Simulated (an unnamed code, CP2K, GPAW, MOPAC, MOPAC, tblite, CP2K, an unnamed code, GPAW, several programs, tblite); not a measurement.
# ZrPbO3: cheap methods against density-functional theory

Aim: run ZrPbO3 through methods of unlike cost and see what each gets.

Method: no spin polarisation, static lattice; gaps from single points on the cell relaxed beforehand with r²SCAN, in MOPAC, tblite, CP2K, the unnamed code, GPAW (versions at each run).

### Step 1. The structure to begin with

The structure is cubic, space group Pm-3m (No. 221). Conventional cell: a = 4.160 Å, b = 4.160 Å, c = 4.160 Å, α = 90.00°, β = 90.00°, γ = 90.00°. Around Zr (site symmetry m-3m) lie 6 O at 2.08 Å. Pb (site symmetry m-3m) has 12 O at 2.94 Å in its first shell of neighbours. Around O (site symmetry 4/mmm) lie 2 Zr at 2.08 Å and 4 Pb at 2.94 Å.

Coordinates:

```cif
data_structure
_symmetry_space_group_name_H-M 'P 1'
_symmetry_Int_Tables_number 1
_cell_length_a 4.1595
_cell_length_b 4.1595
_cell_length_c 4.1595
_cell_angle_alpha 90.000
_cell_angle_beta 90.000
_cell_angle_gamma 90.000
_cell_volume 71.97
loop_
_atom_site_label
_atom_site_type_symbol
_atom_site_fract_x
_atom_site_fract_y
_atom_site_fract_z
_atom_site_occupancy
Zr1 Zr 0.00000 0.00000 0.00000 1
Pb1 Pb 0.50000 0.50000 0.50000 1
O1 O 0.50000 0.00000 0.00000 1
O2 O 0.00000 0.00000 0.50000 1
O3 O 0.00000 0.50000 0.00000 1
```

The structure type (database structure) is imposed and need not be the compound's stable one.

### Step 2. PM6 (semi-empirical, MOPAC 23.2.5)

The gap of PM6 and PM7 is a difference of Hartree-Fock-like orbital energies, with no screening; it often comes out too large, and it hangs on the parameters.

run.mop

```
PM6 1SCF GRADIENTS AUX(PRECISION=6) THREADS=1
crystal as a cluster of 2x2x2 conventional cells

Zr 0.000000 1 0.000000 1 0.000000 1
Pb 2.079766 1 2.079766 1 2.079766 1
O 2.079766 1 0.000000 1 0.000000 1
O 0.000000 1 0.000000 1 2.079766 1
O 0.000000 1 2.079766 1 0.000000 1
Zr 0.000000 1 0.000000 1 4.159532 1
Pb 2.079766 1 2.079766 1 6.239297 1
O 2.079766 1 0.000000 1 4.159532 1
O 0.000000 1 0.000000 1 6.239297 1
O 0.000000 1 2.079766 1 4.159532 1
Zr 0.000000 1 4.159532 1 0.000000 1
Pb 2.079766 1 6.239297 1 2.079766 1
O 2.079766 1 4.159532 1 0.000000 1
O 0.000000 1 4.159532 1 2.079766 1
O 0.000000 1 6.239297 1 0.000000 1
Zr 0.000000 1 4.159532 1 4.159532 1
Pb 2.079766 1 6.239297 1 6.239297 1
O 2.079766 1 4.159532 1 4.159532 1
O 0.000000 1 4.159532 1 6.239297 1
O 0.000000 1 6.239297 1 4.159532 1
Zr 4.159532 1 0.000000 1 0.000000 1
Pb 6.239297 1 2.079766 1 2.079766 1
O 6.239297 1 0.000000 1 0.000000 1
O 4.159532 1 0.000000 1 2.079766 1
O 4.159532 1 2.079766 1 0.000000 1
Zr 4.159532 1 0.000000 1 4.159532 1
Pb 6.239297 1 2.079766 1 6.239297 1
O 6.239297 1 0.000000 1 4.159532 1
O 4.159532 1 0.000000 1 6.239297 1
O 4.159532 1 2.079766 1 4.159532 1
Zr 4.159532 1 4.159532 1 0.000000 1
Pb 6.239297 1 6.239297 1 2.079766 1
O 6.239297 1 4.159532 1 0.000000 1
O 4.159532 1 4.159532 1 2.079766 1
O 4.159532 1 6.239297 1 0.000000 1
Zr 4.159532 1 4.159532 1 4.159532 1
Pb 6.239297 1 6.239297 1 6.239297 1
O 6.239297 1 4.159532 1 4.159532 1
O 4.159532 1 4.159532 1 6.239297 1
O 4.159532 1 6.239297 1 4.159532 1
Tv 8.319063 1 0.000000 1 0.000000 1
Tv 0.000000 1 8.319063 1 0.000000 1
Tv 0.000000 1 0.000000 1 8.319063 1
```

Run with:

```
$ mopac run.mop
```

Output:

```text
be used
 *  1SCF       - DO 1 SCF AND THEN STOP
 *  THREADS=1  - MULTI-THREADING NOT USED
 *  T=         - A TIME OF 172800.0 SECONDS REQUESTED
 *  DUMP=N     - RESTART FILE WRITTEN EVERY 7200.0 SECONDS REQUESTED
 *  AUX        - OUTPUT AUXILIARY INFORMATION
 *  GRADIENTS  - ALL GRADIENTS TO BE PRINTED
 *******************************************************************************
PM6 1SCF GRADIENTS AUX(PRECISION=6) THREADS=1
 crystal as a cluster of 2x2x2 conventional cells

   ATOM   CHEMICAL          X               Y               Z
  NUMBER   SYMBOL      (ANGSTROMS)     (ANGSTROMS)     (ANGSTROMS)

     1      Zr          0.00000000  *   0.00000000  *   0.00000000  *
     2      Pb          2.07976600  *   2.07976600  *   2.07976600  *
     3       O          2.07976600  *   0.00000000  *   0.00000000  *
[... 39 lines of this table left out ...]
    43      Tv          0.00000000  *   0.00000000  *   8.31906300  *

                   THE SYSTEM IS A SOLID

                UNIT CELL TRANSLATION VECTORS

              X                Y              Z
    T1 =     8.3190630      0.0000000      0.0000000
    T2 =     0.0000000      8.3190630      0.0000000
    T3 =     0.0000000      0.0000000      8.3190630

          CARTESIAN COORDINATES

    NO.       ATOM           X           Y           Z

     1        Zr          0.0000      0.0000      0.0000
     2        Pb          2.0798      2.0798      2.0798
     3         O          2.0798      0.0000      0.0000
[... 36 lines of this table left out ...]
    40         O          4.1595      6.2393      4.1595

 General Reference for PM6:
 "Optimization of Parameters for Semiempirical Methods V: Modification of NDDO Approximations
 and Application to 70 Elements", J. J. P. Stewart, J. Mol. Mod., 13, 1173-1213 (2007)

           Empirical Formula: O24 Zr8 Pb8  =    40 atoms

      RHF CALCULATION, NO. OF DOUBLY OCCUPIED LEVELS = 104

                   THE SYSTEM IS A SOLID

                UNIT CELL TRANSLATION VECTORS

              X                Y              Z
    T1 =     8.3190630      0.0000000      0.0000000
    T2 =     0.0000000      8.3190630      0.0000000
    T3 =     0.0000000      0.0000000      8.3190630

 -------------------------------------------------------------------------------
 PM6 1SCF GRADIENTS AUX(PRECISION=6) THREADS=1
 crystal as a cluster of 2x2x2 conventional cells

     1SCF WAS SPECIFIED, SO BFGS WAS NOT USED
     SCF FIELD WAS ACHIEVED

                              PM6 CALCULATION
                                                       MOPAC v23.2.5 Linux

          FINAL HEAT OF FORMATION =      -1636.13195 KCAL/MOL =   -6845.57606 KJ/MOL
          H.o.F. per unit cell    =       -204.51649 KCAL, for 8 unit cells, unit cell = O3 Zr1 Pb1

          GRADIENT NORM           =        350.51036          =       55.42055 PER ATOM
          IONIZATION POTENTIAL    =          1.919193 EV
          HOMO LUMO ENERGIES (EV) =         -1.919 -1.664
          NO. OF FILLED LEVELS    =        104
          MOLECULAR WEIGHT        =       2771.3456         POINT GROUP:  C3v

          VOLUME OF UNIT CELL     =        575.736 CUBIC ANGSTROMS

          DENSITY                 =          7.993 GRAMS/CC
                              A   =          8.319 ANGSTROMS
                              B   =          8.319 ANGSTROMS
                              C   =          8.319 ANGSTROMS
                            ALPHA =         90.000 DEGREES
                            BETA  =         90.000 DEGREES
                            GAMMA =         90.000 DEGREES

[... 24 lines left out ...]
       FINAL  POINT  AND  DERIVATIVES
[... 105 lines left out ...]
    104         35  O    CARTESIAN Y     6.239297      0.039416  KCAL/ANGSTROM
    105         35  O    CARTESIAN Z     0.000000     -0.507695  KCAL/ANGSTROM
    106         36 Zr    CARTESIAN X     4.159532     -1.636712  KCAL/ANGSTROM
    107         36 Zr    CARTESIAN Y     4.159532     -1.636712  KCAL/ANGSTROM
    108         36 Zr    CARTESIAN Z     4.159532     -1.636662  KCAL/ANGSTROM
    109         37 Pb    CARTESIAN X     6.239297      1.500622  KCAL/ANGSTROM
    110         37 Pb    CARTESIAN Y     6.239297      1.500622  KCAL/ANGSTROM
    111         37 Pb    CARTESIAN Z     6.239297      1.500622  KCAL/ANGSTROM
    112         38  O    CARTESIAN X     6.239297      0.013694  KCAL/ANGSTROM
    113         38  O    CARTESIAN Y     4.159532      0.509471  KCAL/ANGSTROM
    114         38  O    CARTESIAN Z     4.159532      0.509473  KCAL/ANGSTROM
    115         39  O    CARTESIAN X     4.159532      0.509950  KCAL/ANGSTROM
    116         39  O    CARTESIAN Y     4.159532      0.509475  KCAL/ANGSTROM
    117         39  O    CARTESIAN Z     6.239297      0.014169  KCAL/ANGSTROM
    118         40  O    CARTESIAN X     4.159532      0.509945  KCAL/ANGSTROM
    119         40  O    CARTESIAN Y     6.239297      0.014643  KCAL/ANGSTROM
    120         40  O    CARTESIAN Z     4.159532      0.509948  KCAL/ANGSTROM
    121         41 Tv    CARTESIAN X     8.319063    202.263391  KCAL/ANGSTROM
    122         41 Tv    CARTESIAN Y     0.000000      0.003842  KCAL/ANGSTROM
    123         41 Tv    CARTESIAN Z     0.000000      0.005253  KCAL/ANGSTROM
    124         42 Tv    CARTESIAN X     0.000000     -0.000169  KCAL/ANGSTROM
    125         42 Tv    CARTESIAN Y     8.319063    202.259430  KCAL/ANGSTROM
    126         42 Tv    CARTESIAN Z     0.000000      0.003885  KCAL/ANGSTROM
    127         43 Tv    CARTESIAN X     0.000000      0.002661  KCAL/ANGSTROM
    128         43 Tv    CARTESIAN Y     0.000000      0.001204  KCAL/ANGSTROM
    129         43 Tv    CARTESIAN Z     8.319063    202.256910  KCAL/ANGSTROM

   ATOM   CHEMICAL          X               Y               Z
  NUMBER   SYMBOL      (ANGSTROMS)     (ANGSTROMS)     (ANGSTROMS)

     1      Zr          0.00000000  *   0.00000000  *   0.00000000  *
     2      Pb          2.07976600  *   2.07976600  *   2.07976600  *
     3       O          2.07976600  *   0.00000000  *   0.00000000  *
[... 39 lines of this table left out ...]
    43      Tv          0.00000000  *   0.00000000  *   8.31906300  *

                             CARTESIAN COORDINATES

   1   Zr        0.000000000     0.000000000     0.000000000
   2   Pb        2.079766000     2.079766000     2.079766000
   3    O        2.079766000     0.000000000     0.000000000
[... 36 lines of this table left out ...]
  40    O        4.159532000     6.239297000     4.159532000

           Empirical Formula: O24 Zr8 Pb8  =    40 atoms

                  EIGENVALUES
 -24.34817 -24.34746 -24.34746 -24.34602 -24.34602 -24.34531 -23.95895 -23.95895
 -23.95868 -23.88371 -23.88364 -23.88364 -23.51198 -23.51198 -23.45021 -23.44738
 -23.44738 -22.60643 -22.60637 -22.60637 -21.51749 -21.51749 -21.51749 -20.87501
[... 21 lines of this table left out ...]
  11.32938  11.34911  11.35154  11.35154  12.45546  12.90693  12.90693  12.90713

              NET ATOMIC CHARGES AND DIPOLE CONTRIBUTIONS

  ATOM NO.   TYPE          CHARGE      No. of ELECS.   s-Pop       p-Pop       d-Pop
    1         Zr          -0.289212        4.2892     1.34296     1.25143     1.69482
    2         Pb           1.306150        2.6939     1.19812     1.49573
    3          O          -0.344691        6.3447     1.65594     4.68876
[... 36 lines of this table left out ...]
   40          O          -0.337446        6.3374     1.65945     4.67799

          ATOMIC ORBITAL ELECTRON POPULATIONS

     Atom    s        px        py        pz      x^2-y^2     xz        z^2       yz        xy
    1 Zr   1.34296   0.41714   0.41714   0.41714   0.48132   0.24406   0.48132   0.24406   0.24406
    2 Pb   1.19812   0.49858   0.49858   0.49858
    3  O   1.65594   1.62633   1.53121   1.53121
[... 36 lines of this table left out ...]
   40  O   1.65945   1.52630   1.62539   1.52630

 **********************
 *                    *
 * JOB ENDED NORMALLY *
 *                    *
 **********************

 TOTAL JOB TIME:             2.33 SECONDS

 == MOPAC DONE ==
```

Wall time 2.5 s (1 thread of Arm Neoverse V1, shared host); peak memory 0.022 GiB.

Gap 0.26 eV. The 40 atoms of the cluster fold only a few k-points onto the zone centre, so gap and energy may not be converged in the cluster's size. The state is unphysical (charges of Pb +1.31, O -0.34, Zr -0.29), so these numbers say nothing of the crystal.

### Step 3. GFN1-xTB (tight binding, tblite 0.8.0)

run.py

```python
import json
from ase import Atoms
from ase.build import make_supercell
from ase.units import Bohr, GPa, Hartree
from tblite.interface import Calculator

atoms = Atoms(['Zr', 'Pb', 'O', 'O', 'O'],
              cell=[[4.15953151, 0.0, 0.0], [0.0, 4.15953151, 0.0], [0.0, 0.0, 4.15953151]],
              scaled_positions=[[0.0, 0.0, 0.0], [0.5, 0.5, 0.5], [0.5, 0.0, 0.0], [0.0, 0.0, 0.5], [0.0, 0.5, 0.0]],
              pbc=True)
cluster = make_supercell(atoms, [[2, 0, 0], [0, 2, 0], [0, 0, 2]])
calc = Calculator('GFN1-xTB', cluster.numbers, cluster.positions / Bohr, lattice=cluster.cell[:] / Bohr, periodic=cluster.pbc)
calc.set('temperature', 0.02 / Hartree)
calc.set('max-iter', 150)
res = calc.singlepoint()
levels = res.get('orbital-energies') * Hartree
nv = round(res.get('orbital-occupations').sum() / 2)
cells = len(cluster) // len(atoms)
out = {'energy_per_cell': res.get('energy') * Hartree / cells, 'homo': levels[nv - 1], 'lumo': levels[nv],
       'stress': (-res.get('virial') * Hartree / cluster.get_volume() / GPa).tolist(), 'charges': res.get('charges')[:len(atoms)].tolist(), 'electrons': 2 * nv / cells}
json.dump(out, open('results.json', 'w'))
for key, value in out.items():
    print(key, value)
```

Run with:

```
$ python run.py
```

Output:

```text
------------------------------------------------------------
  cycle        total energy    energy error   density error
------------------------------------------------------------
      1     -110.9609016695  -1.1090615E+02   1.4026062E+00
      2     -9.422784151409   1.0153812E+02   3.4197901E+00
      3     -118.9086398304  -1.0948586E+02   1.0521619E+00
      4     -135.8634693308  -1.6954830E+01   5.0407049E-01
      5     -134.4612850147   1.4021843E+00   7.5306330E-01
      6     -135.2593373611  -7.9805235E-01   6.4353850E-01
      7     -138.1461168442  -2.8867795E+00   1.7117881E-01
      8     -138.1992684525  -5.3151608E-02   1.1904061E-01
      9     -138.1972805164   1.9879362E-03   1.1032538E-01
     10     -138.2783447155  -8.1064199E-02   8.3247771E-02
     11     -138.3024663846  -2.4121669E-02   7.1339320E-02
     12     -138.3469766406  -4.4510256E-02   4.2950596E-02
     13     -138.3654555595  -1.8478919E-02   2.4815422E-02
     14     -138.3737254198  -8.2698603E-03   9.5434352E-03
     15     -138.3750050771  -1.2796573E-03   2.1990632E-03
     16     -138.3750737687  -6.8691631E-05   4.8870870E-04
     17     -138.3750776532  -3.8845038E-06   3.8160525E-05
     18     -138.3750776684  -1.5133196E-08   2.2714574E-05
     19     -138.3750776674   9.5928954E-10   2.3248981E-05
     20     -138.3750776755  -8.1298026E-09   8.3198503E-07
------------------------------------------------------------

energy_per_cell -470.6722068476256
homo -12.864968353241222
lumo -11.003411396920777
stress [[-4.776906067546871, -8.15189848036187e-05, -8.15189848131892e-05], [-8.151898480351767e-05, -4.776906067546927, -8.151898453641037e-05], [-8.151898481315334e-05, -8.151898453640068e-05, -4.776906067546942]]
charges [0.7808260241422438, 0.8931110480906033, -0.5579238655608112, -0.5579238655607452, -0.5579238655609726]
electrons 26.0
```

Gap 1.86 eV; pressure -4.8 GPa. The 40 atoms of the cluster fold only a few k-points onto the zone centre, so gap and energy may not be converged in the cluster's size.

Further single points at scaled volumes (the reference cell, shape and fractional coordinates held; logs not shown):

| volume (Å³/atom) | energy (meV/atom, from the lowest) |
| --- | --- |
| 12.67 | 36.7 |
| 13.53 | 0.0 |
| 14.39 | 8.4 |
| 15.26 | 47.7 |
| 16.12 | 108.2 |

A third-order Birch-Murnaghan fit gives V₀ = 13.76 Å³ an atom and B₀ = 119 GPa, with shape and fractional coordinates held.

### Step 4. GFN2-xTB (tight binding, tblite 0.8.0)

run.py

```python
import json
from ase import Atoms
from ase.build import make_supercell
from ase.units import Bohr, GPa, Hartree
from tblite.interface import Calculator

atoms = Atoms(['Zr', 'Pb', 'O', 'O', 'O'],
              cell=[[4.15953151, 0.0, 0.0], [0.0, 4.15953151, 0.0], [0.0, 0.0, 4.15953151]],
              scaled_positions=[[0.0, 0.0, 0.0], [0.5, 0.5, 0.5], [0.5, 0.0, 0.0], [0.0, 0.0, 0.5], [0.0, 0.5, 0.0]],
              pbc=True)
cluster = make_supercell(atoms, [[2, 0, 0], [0, 2, 0], [0, 0, 2]])
calc = Calculator('GFN2-xTB', cluster.numbers, cluster.positions / Bohr, lattice=cluster.cell[:] / Bohr, periodic=cluster.pbc)
calc.set('temperature', 0.02 / Hartree)
calc.set('max-iter', 150)
res = calc.singlepoint()
levels = res.get('orbital-energies') * Hartree
nv = round(res.get('orbital-occupations').sum() / 2)
cells = len(cluster) // len(atoms)
out = {'energy_per_cell': res.get('energy') * Hartree / cells, 'homo': levels[nv - 1], 'lumo': levels[nv],
       'stress': (-res.get('virial') * Hartree / cluster.get_volume() / GPa).tolist(), 'charges': res.get('charges')[:len(atoms)].tolist(), 'electrons': 2 * nv / cells}
json.dump(out, open('results.json', 'w'))
for key, value in out.items():
    print(key, value)
```

Run with:

```
$ python run.py
```

Output:

```text
------------------------------------------------------------
  cycle        total energy    energy error   density error
------------------------------------------------------------
      1     -120.4547765409  -1.2065238E+02   5.1792347E-01
      2     -122.9891685022  -2.5343920E+00   4.1851644E-01
      3     -127.1966322218  -4.2074637E+00   2.3534568E-01
      4     -128.8712688077  -1.6746366E+00   7.8474548E-02
      5     -128.9624078797  -9.1139072E-02   4.2787122E-02
      6     -128.9208047790   4.1603101E-02   4.3546714E-02
      7     -128.9954407931  -7.4636014E-02   5.0656008E-03
      8     -128.9954966949  -5.5901846E-05   3.4266591E-03
      9     -128.9956284592  -1.3176423E-04   2.3696356E-03
     10     -128.9957872410  -1.5878185E-04   9.1515670E-05
     11     -128.9957782383   9.0027173E-06   5.4227595E-04
     12     -128.9957852445  -7.0062219E-06   2.5982033E-04
     13     -128.9957872840  -2.0394753E-06   3.4270482E-05
     14     -128.9957873204  -3.6393089E-08   2.9325022E-06
------------------------------------------------------------

energy_per_cell -438.76927053650104
homo -13.84006382086853
lumo -12.825072029071713
stress [[-4.111892891748912, 1.0058723386471757e-05, 1.0058723451487762e-05], [1.0058723386477368e-05, -4.111892891749728, 1.0058723337724242e-05], [1.005872345160592e-05, 1.0058723337676868e-05, -4.1118928917494895]]
charges [0.9141525188052375, 0.510773672975319, -0.4749744840553878, -0.47497448405592846, -0.4749744840564947]
electrons 26.0
```

Gap 1.01 eV; pressure -4.1 GPa. The 40 atoms of the cluster fold only a few k-points onto the zone centre, so gap and energy may not be converged in the cluster's size.

Further single points at scaled volumes (the reference cell, shape and fractional coordinates held; logs not shown):

| volume (Å³/atom) | energy (meV/atom, from the lowest) |
| --- | --- |
| 12.67 | 8.0 |
| 13.53 | 0.0 |
| 14.39 | 13.6 |
| 15.26 | 39.5 |
| 16.12 | 80.1 |

A third-order Birch-Murnaghan fit gives V₀ = 13.39 Å³ an atom and B₀ = 58 GPa, with shape and fractional coordinates held.

(Continued in part 2 of 3.)
